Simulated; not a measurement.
# WO2(001) (P2_1/c bulk, slab 7 Å thick) with one adsorbed NH in a 2 × 1 cell: simulated STM, part 4 of 4

The task: relax WO2(001) (P2_1/c bulk, slab 7 Å thick) with one adsorbed NH in a 2 × 1 cell and compute the vacuum tail of its states by energy, as an STM tip samples it, and see how charge moves on adsorption.

DFT PBE, scalar-relativistic, plane waves, PAW.

### 5 The slab alone, at its places under the adsorbate

The input, input.yaml:

```yaml
crystal:
  lattice:
    - [6.42511486, 0.0, 0.0]
    - [0.0, 4.837014, 0.0]
    - [0.0, 0.0, 28.9251363951]
  atoms:
    - { symbol: O, position: [0.247509535, 0.697736, 0.3457200638] }
    - { symbol: O, position: [0.747509535, 0.697736, 0.3457200638] }
    - { symbol: W, position: [0.49460241, 0.5, 0.3796125578], spin: 0.85 }
    - { symbol: W, position: [0.99460241, 0.5, 0.3796125578], spin: 0.75 }
    - { symbol: O, position: [0.241695285, 0.302264, 0.4135050433] }
    - { symbol: O, position: [0.741695285, 0.302264, 0.4135050433] }
    - { symbol: O, position: [0.49481074, 0.802264, 0.4287697391] }
    - { symbol: O, position: [0.99481074, 0.802264, 0.4287697391] }
    - { symbol: W, position: [0.2087938783, 0.0119259515, 0.4636082739] }
    - { symbol: W, position: [0.7690567, 0.0081200194, 0.4603881733], spin: -0.13 }
    - { symbol: O, position: [0.4881512695, 0.1995221226, 0.4916661162] }
    - { symbol: O, position: [0.9827908956, 0.2251332838, 0.4989597564] }
    - { symbol: O, position: [0.276140889, 0.7334763301, 0.5089241106] }
    - { symbol: O, position: [0.7277245091, 0.7162223034, 0.5084406205] }
    - { symbol: W, position: [0.4962137485, 0.4933878589, 0.5350208231], spin: -0.24 }
    - { symbol: W, position: [0.9174968797, 0.4828803455, 0.5489546155], spin: 0.29 }
    - { symbol: O, position: [0.2125604859, 0.3517337363, 0.5710664499] }
    - { symbol: O, position: [0.6756040636, 0.4051959642, 0.5880197193] }
basis:
  ecutwfc: 600.0
  fft_grid_basis: typed
kpoints:
  mp_grid: { grid: [4, 5, 1] }
hamiltonian:
  xc: pbe
  pseudopotentials: { kind: paw }
scf:
  occupations: { method: gaussian, width: 0.05 }
output:
  forces: true
  eigenvalues: true
  populations: true
  write_density: true
  volumetric_format: npy
efield:
  axis: 3
  dipole_correction: true
  ramp_width: 0.04
magnetization:
  spin_polarized: true
```

Command:

```console
dft run input.yaml --threads 4 --pin off --max-ram 8847MiB --backend cpu --events-out ev --progress --plain --runs-dir out
```

The program printed:

```text
Warning: RAYON_NUM_THREADS=4 ignored (pool sized by the plan → 4); use --threads N
Engine: dft, x86_64-unknown-linux-gnu
Pseudopotentials: kind: paw
Pseudopotential: O, paw, valence charge 6, recommended cutoff 420 eV (normal), O.paw
Pseudopotential: W, paw, valence charge 14, recommended cutoff 420 eV (normal), W.paw
Functional definition: PBE
  parameter kappa = 0.804
  parameter beta = 0.06672455060314922
  exchange = pbe_x(kappa = kappa, mu = beta*pi^2/3)
  correlation = pbe_c(beta = beta)
Crystal: 18 atoms, lattice volume = 898.946 Å³
Basis set: ecut = 600 eV, 29993 PW (Γ), exchange–correlation on 108×80×480 points (8 copies of the dense FFT grid, shifted against one another)
Bands: 98, of which v1, the nominal top of the filled ones, is band 78 counted from 1 (77 counted from 0)
Symmetry: 1 space group operations
k-points: 11 of 20 (time reversal used)
Non-local potential: O, projectors of the file, l = 0: 2, l = 1: 2, l = 2: 1
Non-local potential: W, projectors of the file, l = 0: 3, l = 1: 2, l = 2: 2, l = 3: 1
PAW form: soft (Blöchl's): semilocal exchange-correlation on the pseudo side does not see the compensation charge
PAW one-centre angular grid: O, 110 points (default); XC on 64 Gauss nodes
PAW one-centre angular grid: W, 590 points (default); XC on 64 Gauss nodes
Initial density: superposition of atomic densities (neutral atoms: chi_scale 0, normalization atom)
Starting moments: Σ|m| = 2.26 μB on 5 of 18 sites
Initial wavefunctions: pseudopotential atomic-orbital guess
Functional: x = pbe(κ = 0.804, μ = 0.2195149727645171), c = pbe(β = 0.06672455060314922)
SCF iter   1: F=—  HF=-69128.291630 eV  |F-HF|=—  |Δ(HF+E_count)|=         —  Δρ=4.47e-2 (↑4.37e-2 ↓4.47e-2)  dr2=8.18e1  dr2_m=4.23e-1  M=3.466 μB ∫|m|=4.097 μB  β_m=0.30  ethr=3.10e-3  p=0.000 e·Å  D=2.80e-7 V/Å  ΔV_dip=-0.00 eV  dr2_dipole=1.02e-5  V_vac-E_F(+/−)=5.52/5.52 eV  ⟨swp⟩=7.3  Hψ=8614  notcnv=0
Mixer restart at iter 1: flushing history
efield: sawtooth ramp at fractional position 0.9469 (placed from the atoms, in the widest stretch of the axis that holds none; the zero of the levels goes with the place), width 0.0400; the density the first Hamiltonian is built on has a dipole p = 0.000 e·Å; the dipole correction subtracts the counter field D = 2.80e-7 V/Å, which shifts the + side's vacuum level by -0.00 eV against the − side's; the planar-averaged density in the ramp window peaks in size at 8.1e-7 e/Å³
preconditioner: auto → LDOS  [metal: Δε(μ)=0.010 eV  Ē_g=9.064 eV  σ=0.050 eV  W_gap=0.12  n_scr=136 (ndim 8)  ℏωp=11.7 eV  f_vac=0.687  D(μ)=15.34/eV (n_scr^D=92)]
spin=Collinear: LDOS preconditioning applied to the charge; magnetization (m = ρ↑ − ρ↓) channel mixes plain (no charge-response kernel on spin).
SCF iter   2: F=—  HF=-69115.945503 eV  |F-HF|=—  |Δ(HF+E_count)|=    1.23e1  Δρ=2.58e-2 (↑2.48e-2 ↓2.58e-2)  dr2=2.95e1  dr2_m=1.82e-1  M=3.161 μB ∫|m|=3.884 μB  β_m=0.46  ethr=3.10e-3  p=-0.048 e·Å  D=-9.59e-3 V/Å  ΔV_dip=0.28 eV  dr2_dipole=1.21e-1  V_vac-E_F(+/−)=5.48/5.20 eV  ⟨swp⟩=3.0  Hψ=3998  notcnv=0  defer=257
density mixer auto → msr1: a metal under ldos (density of states about μ 1.42 of a free-electron gas's, 136 screened modes)
SCF iter   3: F=—  HF=-69110.711225 eV  |F-HF|=—  |Δ(HF+E_count)|=    5.23e0  Δρ=1.03e-2 (↑9.79e-3 ↓1.03e-2)  dr2=5.32e0  dr2_m=3.31e-2  M=3.015 μB ∫|m|=3.911 μB  β_m=0.65  ethr=3.10e-3  p=-0.129 e·Å  D=-2.60e-2 V/Å  ΔV_dip=0.75 eV  dr2_dipole=5.06e-1  V_vac-E_F(+/−)=5.48/4.72 eV  ⟨swp⟩=3.0  Hψ=3994  notcnv=0  defer=258
SCF iter   4: F=—  HF=-69110.515404 eV  |F-HF|=—  |Δ(HF+E_count)|=   1.96e-1  Δρ=3.82e-3 (↑3.81e-3 ↓3.82e-3)  dr2=5.80e-1  dr2_m=1.45e-2  M=3.212 μB ∫|m|=4.263 μB  β_m=0.66  ethr=3.10e-3  p=-0.073 e·Å  D=-1.47e-2 V/Å  ΔV_dip=0.43 eV  dr2_dipole=1.30e-2  V_vac-E_F(+/−)=5.24/4.82 eV  ⟨swp⟩=2.3  Hψ=2677  notcnv=0  defer=264
SCF iter   5: F=—  HF=-69110.534544 eV  |F-HF|=—  |Δ(HF+E_count)|=   1.91e-2  Δρ=1.62e-3 (↑1.62e-3 ↓1.55e-3)  dr2=5.76e-2  dr2_m=6.44e-3  M=3.213 μB ∫|m|=4.352 μB  β_m=0.64  ethr=3.72e-4  p=-0.054 e·Å  D=-1.08e-2 V/Å  ΔV_dip=0.31 eV  dr2_dipole=2.47e-3  V_vac-E_F(+/−)=5.21/4.90 eV  ⟨swp⟩=2.4  Hψ=3452  notcnv=0  defer=264
SCF iter   6: F=—  HF=-69110.543908 eV  |F-HF|=—  |Δ(HF+E_count)|=   9.36e-3  Δρ=8.21e-4 (↑8.21e-4 ↓7.94e-4)  dr2=5.21e-3  dr2_m=4.00e-3  M=3.264 μB ∫|m|=4.427 μB  β_m=0.77  ethr=3.69e-5  p=-0.047 e·Å  D=-9.51e-3 V/Å  ΔV_dip=0.27 eV  dr2_dipole=2.81e-5  V_vac-E_F(+/−)=5.18/4.91 eV  ⟨swp⟩=2.2  Hψ=3463  notcnv=0  defer=258
SCF iter   7: F=—  HF=-69110.550523 eV  |F-HF|=—  |Δ(HF+E_count)|=   6.62e-3  Δρ=4.99e-4 (↑4.99e-4 ↓4.68e-4)  dr2=1.40e-3  dr2_m=1.63e-3  M=3.340 μB ∫|m|=4.520 μB  β_m=0.88  ethr=3.34e-6  p=-0.044 e·Å  D=-8.86e-3 V/Å  ΔV_dip=0.26 eV  dr2_dipole=6.91e-8  V_vac-E_F(+/−)=5.17/4.91 eV  ⟨swp⟩=2.3  Hψ=3890  notcnv=0  defer=258
SCF iter   8: F=—  HF=-69110.552587 eV  |F-HF|=—  |Δ(HF+E_count)|=   2.06e-3  Δρ=2.97e-4 (↑2.80e-4 ↓2.97e-4)  dr2=8.47e-4  dr2_m=5.15e-4  M=3.423 μB ∫|m|=4.602 μB  β_m=0.94  ethr=9.00e-7  p=-0.044 e·Å  D=-8.78e-3 V/Å  ΔV_dip=0.25 eV  dr2_dipole=2.93e-5  V_vac-E_F(+/−)=5.17/4.91 eV  ⟨swp⟩=3.0  Hψ=3937  notcnv=0  defer=258
SCF iter   9: F=—  HF=-69110.553295 eV  |F-HF|=—  |Δ(HF+E_count)|=   7.07e-4  Δρ=2.20e-4 (↑1.67e-4 ↓2.20e-4)  dr2=7.46e-4  dr2_m=1.83e-4  M=3.492 μB ∫|m|=4.667 μB  β_m=0.97  ethr=5.43e-7  p=-0.044 e·Å  D=-8.91e-3 V/Å  ΔV_dip=0.26 eV  dr2_dipole=5.49e-6  V_vac-E_F(+/−)=5.17/4.91 eV  ⟨swp⟩=2.5  Hψ=3871  notcnv=0  defer=258
SCF iter  10: F=—  HF=-69110.553509 eV  |F-HF|=—  |Δ(HF+E_count)|=   2.15e-4  Δρ=1.10e-4 (↑1.05e-4 ↓1.10e-4)  dr2=1.97e-4  dr2_m=5.30e-5  M=3.530 μB ∫|m|=4.700 μB  β_m=0.98  ethr=4.78e-7  p=-0.045 e·Å  D=-9.16e-3 V/Å  ΔV_dip=0.26 eV  dr2_dipole=4.65e-8  V_vac-E_F(+/−)=5.17/4.91 eV  ⟨swp⟩=2.0  Hψ=3724  notcnv=0  defer=258
SCF iter  11: F=—  HF=-69110.553569 eV  |F-HF|=—  |Δ(HF+E_count)|=   5.98e-5  Δρ=7.66e-5 (↑6.37e-5 ↓7.66e-5)  dr2=6.07e-5  dr2_m=2.39e-5  M=3.541 μB ∫|m|=4.709 μB  β_m=0.99  ethr=1.26e-7  p=-0.046 e·Å  D=-9.19e-3 V/Å  ΔV_dip=0.27 eV  dr2_dipole=7.99e-8  V_vac-E_F(+/−)=5.18/4.91 eV  ⟨swp⟩=2.0  Hψ=3522  notcnv=0  defer=258
SCF iter  12: F=—  HF=-69110.553610 eV  |F-HF|=—  |Δ(HF+E_count)|=   4.14e-5  Δρ=3.98e-5 (↑3.51e-5 ↓3.98e-5)  dr2=1.63e-5  dr2_m=8.61e-6  M=3.550 μB ∫|m|=4.720 μB  β_m=1.00  ethr=3.89e-8  p=-0.046 e·Å  D=-9.21e-3 V/Å  ΔV_dip=0.27 eV  dr2_dipole=5.24e-7  V_vac-E_F(+/−)=5.18/4.91 eV  ⟨swp⟩=2.3  Hψ=3860  notcnv=0  defer=258
SCF iter  13: F=—  HF=-69110.553626 eV  |F-HF|=—  |Δ(HF+E_count)|=   1.55e-5  Δρ=2.42e-5 (↑2.05e-5 ↓2.42e-5)  dr2=6.19e-6  dr2_m=3.05e-6  M=3.557 μB ∫|m|=4.730 μB  β_m=1.00  ethr=1.04e-8  p=-0.046 e·Å  D=-9.23e-3 V/Å  ΔV_dip=0.27 eV  dr2_dipole=7.26e-8  V_vac-E_F(+/−)=5.18/4.91 eV  ⟨swp⟩=3.0  Hψ=4192  notcnv=0  defer=258
SCF iter  14: F=—  HF=-69110.553634 eV  |F-HF|=—  |Δ(HF+E_count)|=   7.66e-6  Δρ=1.26e-5 (↑1.24e-5 ↓1.26e-5)  dr2=3.44e-6  dr2_m=7.22e-7  M=3.563 μB ∫|m|=4.740 μB  β_m=1.00  ethr=3.97e-9  p=-0.046 e·Å  D=-9.21e-3 V/Å  ΔV_dip=0.27 eV  dr2_dipole=3.40e-7  V_vac-E_F(+/−)=5.18/4.91 eV  ⟨swp⟩=3.0  Hψ=4542  notcnv=0  defer=258
SCF iter  15: F=—  HF=-69110.553634 eV  |F-HF|=—  |Δ(HF+E_count)|=   6.57e-7  Δρ=5.68e-6 (↑5.68e-6 ↓5.51e-6)  dr2=4.06e-7  dr2_m=1.74e-7  M=3.563 μB ∫|m|=4.741 μB  β_m=1.00  ethr=2.20e-9  p=-0.046 e·Å  D=-9.20e-3 V/Å  ΔV_dip=0.27 eV  dr2_dipole=1.58e-9  V_vac-E_F(+/−)=5.18/4.91 eV  ⟨swp⟩=2.0  Hψ=3415  notcnv=0  defer=258
SCF iter  16: F=—  HF=-69110.553635 eV  |F-HF|=—  |Δ(HF+E_count)|=   2.92e-7  Δρ=2.93e-6 (↑2.58e-6 ↓2.93e-6)  dr2=1.25e-7  dr2_m=4.06e-8  M=3.563 μB ∫|m|=4.742 μB  β_m=1.00  ethr=2.60e-10  p=-0.046 e·Å  D=-9.20e-3 V/Å  ΔV_dip=0.27 eV  dr2_dipole=4.80e-10  V_vac-E_F(+/−)=5.18/4.91 eV  ⟨swp⟩=2.0  Hψ=3753  notcnv=0  defer=258
SCF iter  17: F=—  HF=-69110.553635 eV  |F-HF|=—  |Δ(HF+E_count)|=   5.12e-8  Δρ=1.95e-6 (↑1.85e-6 ↓1.95e-6)  dr2=7.63e-8  dr2_m=8.33e-9  M=3.563 μB ∫|m|=4.742 μB  β_m=0.85  ethr=8.03e-11  p=-0.046 e·Å  D=-9.20e-3 V/Å  ΔV_dip=0.27 eV  dr2_dipole=9.52e-11  V_vac-E_F(+/−)=5.18/4.91 eV  ⟨swp⟩=2.4  Hψ=3823  notcnv=0  defer=258
SCF iter  18: F=-69110.553635 eV  HF=-69110.553635 eV  |F-HF|=5.63e-9  |Δ(HF+E_count)|=   3.99e-8  Δρ=7.81e-7 (↑7.81e-7 ↓5.48e-7)  dr2=1.30e-8  dr2_m=7.26e-10  M=3.563 μB ∫|m|=4.742 μB  ethr=4.89e-11  p=-0.046 e·Å  D=-9.20e-3 V/Å  ΔV_dip=0.27 eV  dr2_dipole=7.38e-11  V_vac-E_F(+/−)=5.18/4.91 eV  ⟨swp⟩=14.4  Hψ=12409  notcnv=0
SCF 1 converged in 18 iterations: F = -69110.553635 eV  dr2 = 1.30e-8
SCF converged after 18 iterations
Magnetization: 3.5626 μB (79.7813 up, 76.2187 down)
Absolute magnetization: 4.7538 μB (∫|ρ↑−ρ↓|, with the PAW one-centre terms)
Spin contamination: 0.4161 ħ² per cell (⟨S²⟩ above its minimum at these occupations)
Per-site moments (μB) at R_I (Å): [(0.049688936146914706, 0.8649083827503977), (0.05322883918464249, 0.8649083827503977), (0.7416804590303921, 0.8412719556887703), (0.6554790084274588, 0.8412719556887703), (-0.009837964249237675, 0.8370036145337127), (-0.00882949335686742, 0.8140177489872586), (0.010471109886394072, 0.8412719556887703), (-0.01906367310058469, 0.8179414733434978), (0.03890418347943951, 0.7955363794506544), (-0.17529851030516205, 0.8140177489872586), (0.007288406373593098, 0.7822040648695048), (-0.0018630237108453998, 0.8063877142261042), (0.01533218815870557, 0.7955363794506544), (0.015539378813940238, 0.8214327139913653), (-0.034941527896707715, 0.7822040648695048), (0.391186049916397, 0.8063877142261042), (-0.023208224551586738, 0.865818423771173), (0.013669557234666828, 0.8076489984622484)]
Free energy (F): -69110.553635 eV
Harris-Foulkes:  -69110.553635 eV  (|F-HF|=5.63e-9)
Internal energy: -69110.543013 eV  (E = F + TS)
E sigma→0 (E₀):  -69110.548324 eV
Entropy (-TS):   -0.010622 eV (-0.590 meV/atom)
Fermi energy:    -0.566121 eV
Dipole field:    D = -0.009201 V/Å  (p = -0.045708 e·Å, saw-weighted, corrected)
Work function:   Φ+ = 5.1757 eV   Φ− = 4.9095 eV
Levels:          The Fermi level and band energies are counted from a zero that moves with the ramp; work functions are not
--- Per-component energies (eV) ---
  E_band       = -3327.127760
  E_kinetic    = 4748.263458
  E_local      = -203803.987012  (includes V_loc(G=0)·N_el)
  E_nonlocal   = 581.720035
  E_hartree    = 99422.420110
  E_xc         = -2459.058417
  E_vxc        = -2524.750608  (∫ρ·V_xc dr)
  E_paw        = -53267.208367  (= ΣΔE_a)
  E_vpaw       = -1173.007033  (= ΣTr[D̂ρ^β])
  E_aug_tail   = 0.007095  (compensation charges beyond the density's cutoff)
  E_efield     = 0.000210  (sawtooth field / dipole correction)
  E_vefield    = -0.221147  (∫n·V_field dr)
  E_ewald      = 85667.299875
  E_smearing   = -0.010622  (= −TS)
  E_closure    = -0.000000  (closes the sum)
  Σ components = -69110.553635   (vs F -69110.553635, Δ=0.00e0)
--- Forces (eV/Å), atoms counted from 1 ---
  atom   1  O     -0.05248604    -2.73898412     1.73796824
  atom   2  O      0.17173989    -2.66839281     1.76717895
  atom   3  W     -0.09803101     4.37096162     0.35193468
  atom   4  W     -0.05147875     3.57171377    -0.58895489
  atom   5  O      0.08495773    -0.42008127    -0.28364916
  atom   6  O     -0.17301628     0.11307553    -0.97083890
  atom   7  O      0.26054839    -0.15301310    -0.41338779
  atom   8  O     -0.07013810    -2.01159786    -1.58604108
  atom   9  W     -0.04671197     0.05327266     0.07954976
  atom  10  W      0.22973702    -0.09961547     0.21158009
  atom  11  O      0.16579257     0.20041223     0.03783312
  atom  12  O     -0.30770374     0.16567953    -0.21627478
  atom  13  O      0.22968843     0.32703488    -0.35229666
  atom  14  O      0.19934595     0.18752570    -0.10098384
  atom  15  W     -2.58095327    -1.55540033     1.07786234
  atom  16  W      2.00924889    -1.34473998     1.29291294
  atom  17  O     -0.71582396     1.62591375    -1.52218961
  atom  18  O      0.74528382     0.37623795    -0.52222257
  max |Σ_I F_I| component: 1.91e-5 eV/Å
--- Band table (eV; the first three rows and the last of 22) ---
  k-point 0 ↑: bands = ["-76.6260", "-76.5834", "-76.4824", "-76.4716", "-76.2011", "-76.0777", "-41.1380", "-41.0429", "-40.9628", "-40.9238", "-40.8891", "-40.8758", "-40.8695", "-40.8179", "-40.8034", "-40.7970", "-40.6536", "-40.6073", "-40.5769", "-40.4205", "-40.3495", "-40.3390", "-40.2428", "-40.2214", "-21.8378", "-21.4334", "-21.2171", "-20.8577", "-20.7827", "-20.6403", "-20.2449", "-19.7922", "-19.5961", "-18.7635", "-18.6795", "-18.0496", "-9.5534", "-9.2105", "-8.8553", "-8.7144", "-8.5872", "-8.5180", "-8.1763", "-8.1083", "-7.9114", "-7.7400", "-7.4998", "-7.3963", "-7.1113", "-6.9870", "-6.8605", "-6.8332", "-6.4831", "-6.4313", "-6.3422", "-6.1159", "-5.8141", "-5.7559", "-5.5255", "-5.3495", "-5.2467", "-5.0725", "-4.7754", "-4.6666", "-4.5113", "-4.4568", "-4.4313", "-4.3457", "-4.0345", "-3.7986", "-3.3835", "-3.2391", "-2.0462", "-1.7990", "-1.3586", "-1.3412", "-1.2006", "-1.0497", "-0.8366", "-0.6757", "-0.5214", "-0.3401", "-0.1161", "-0.0335", "0.0875", "0.2805", "0.4346", "0.4809", "0.7612", "0.8509", "1.0295", "1.3644", "1.5277", "1.6509", "2.3591", "2.4961", "2.8269", "2.8763"]
  k-point 1 ↑: bands = ["-76.6260", "-76.5834", "-76.4824", "-76.4716", "-76.2011", "-76.0777", "-41.1384", "-41.0429", "-40.9630", "-40.9246", "-40.8905", "-40.8765", "-40.8668", "-40.8179", "-40.8035", "-40.7973", "-40.6534", "-40.6080", "-40.5768", "-40.4208", "-40.3492", "-40.3391", "-40.2422", "-40.2220", "-21.7799", "-21.4455", "-21.2370", "-20.8784", "-20.7490", "-20.6496", "-20.2640", "-19.7962", "-19.5983", "-18.7658", "-18.6765", "-18.0501", "-9.5329", "-9.2424", "-8.8531", "-8.7024", "-8.5969", "-8.5431", "-8.1494", "-8.0608", "-7.8790", "-7.7492", "-7.4672", "-7.4392", "-7.3376", "-7.0210", "-6.8090", "-6.6981", "-6.4635", "-6.3827", "-6.2116", "-6.0587", "-5.8415", "-5.7393", "-5.5403", "-5.3725", "-5.2201", "-5.1099", "-4.8442", "-4.6650", "-4.6140", "-4.4766", "-4.4407", "-4.3566", "-3.9961", "-3.8486", "-3.3905", "-3.2507", "-2.0386", "-1.7277", "-1.3596", "-1.2566", "-1.1892", "-1.0642", "-0.8522", "-0.5927", "-0.4476", "-0.3071", "-0.1568", "-0.0327", "0.1740", "0.2915", "0.4051", "0.4724", "0.6232", "0.8716", "1.0200", "1.2620", "1.5754", "1.7095", "2.3604", "2.5648", "2.8651", "3.0898"]
  k-point 2 ↑: bands = ["-76.6260", "-76.5834", "-76.4824", "-76.4717", "-76.2011", "-76.0777", "-41.1390", "-41.0429", "-40.9632", "-40.9255", "-40.8947", "-40.8723", "-40.8661", "-40.8184", "-40.8037", "-40.7972", "-40.6531", "-40.6091", "-40.5766", "-40.4214", "-40.3487", "-40.3392", "-40.2411", "-40.2231", "-21.6693", "-21.4546", "-21.2873", "-20.9058", "-20.7108", "-20.6664", "-20.2979", "-19.7967", "-19.6014", "-18.7700", "-18.6717", "-18.0510", "-9.5010", "-9.2819", "-8.8470", "-8.7922", "-8.5872", "-8.5362", "-8.1965", "-7.9811", "-7.9161", "-7.5954", "-7.4707", "-7.3808", "-7.2822", "-6.9863", "-6.8261", "-6.6751", "-6.5701", "-6.3019", "-6.2667", "-6.0685", "-5.8545", "-5.6615", "-5.5970", "-5.4330", "-5.2370", "-5.0981", "-4.8580", "-4.6990", "-4.6265", "-4.4482", "-4.4171", "-4.3719", "-3.9895", "-3.9016", "-3.4051", "-3.2686", "-2.0520", "-1.6453", "-1.3758", "-1.2321", "-1.1717", "-1.0270", "-0.9398", "-0.4657", "-0.2651", "-0.2166", "-0.1322", "0.0523", "0.2432", "0.2896", "0.3997", "0.4891", "0.5475", "0.8530", "0.9747", "1.0110", "1.4831", "1.7915", "2.4798", "2.7687", "2.9719", "3.1288"]
  k-point 10 ↓: bands = ["-76.5156", "-76.4349", "-76.2330", "-76.0400", "-76.0078", "-75.8466", "-41.1579", "-40.8877", "-40.8035", "-40.7642", "-40.6358", "-40.5718", "-40.5578", "-40.5080", "-40.3956", "-40.3352", "-40.2652", "-40.1467", "-40.1343", "-40.0833", "-40.0411", "-40.0223", "-40.0055", "-39.7078", "-21.5485", "-21.4121", "-21.2574", "-20.9176", "-20.7367", "-20.6640", "-20.2155", "-19.8422", "-19.6072", "-18.6959", "-18.6890", "-18.1063", "-9.3409", "-9.2232", "-8.8212", "-8.6132", "-8.4753", "-8.2862", "-8.0845", "-7.9519", "-7.8713", "-7.5265", "-7.3913", "-7.1997", "-7.1277", "-6.9573", "-6.7608", "-6.5541", "-6.4639", "-6.3206", "-6.2030", "-6.0380", "-5.8874", "-5.6933", "-5.4878", "-5.3948", "-5.3096", "-5.2082", "-4.9759", "-4.7996", "-4.6923", "-4.5487", "-4.1492", "-4.1271", "-3.8690", "-3.6595", "-3.3112", "-3.2839", "-2.0567", "-1.4444", "-0.9016", "-0.6889", "-0.4456", "-0.0499", "0.0679", "0.1419", "0.2589", "0.3111", "0.3569", "0.4161", "0.4832", "0.5917", "0.7932", "0.8362", "0.9420", "1.0587", "1.2576", "1.3813", "1.8612", "2.0436", "2.4064", "2.5812", "3.1373", "3.5727"]
--- Löwdin populations: 18 sites ---
  site symbol       q [e]    m [muB]
     0      O      6.6778     0.0606
     1      O      6.6822     0.0666
     2      W     12.5222     1.4324
     3      W     12.5781     1.2772
     4      O      6.6847    -0.0177
     5      O      6.6691    -0.0143
     6      O      6.6731     0.0128
     7      O      6.5203    -0.0239
     8      W     12.5939     0.0879
     9      W     12.6881    -0.3549
    10      O      6.6324     0.0089
    11      O      6.5596    -0.0013
    12      O      6.6273     0.0153
    13      O      6.6007     0.0185
    14      W     12.4965    -0.0712
    15      W     12.7109     1.0034
    16      O      6.7150    -0.0270
    17      O      6.5833     0.0225
  spilling = 0.005031 (of n_electrons = 156.000000)
```

Wall time 59 s (4 threads of AMD EPYC 9R45 (Zen 5), shared host); peak memory 4.5 GiB.

From the log: work function 5.18 eV (top face), 4.91 eV (bottom face); dipole along +c -0.046 e·Å per cell.

### 6 Summary of results

This closing draws on all 4 parts.

```
                   quantity         value
    work function, top face       4.06 eV
gap of the slab on its mesh  none (metal)
                     moment  2.90 μB/cell
```
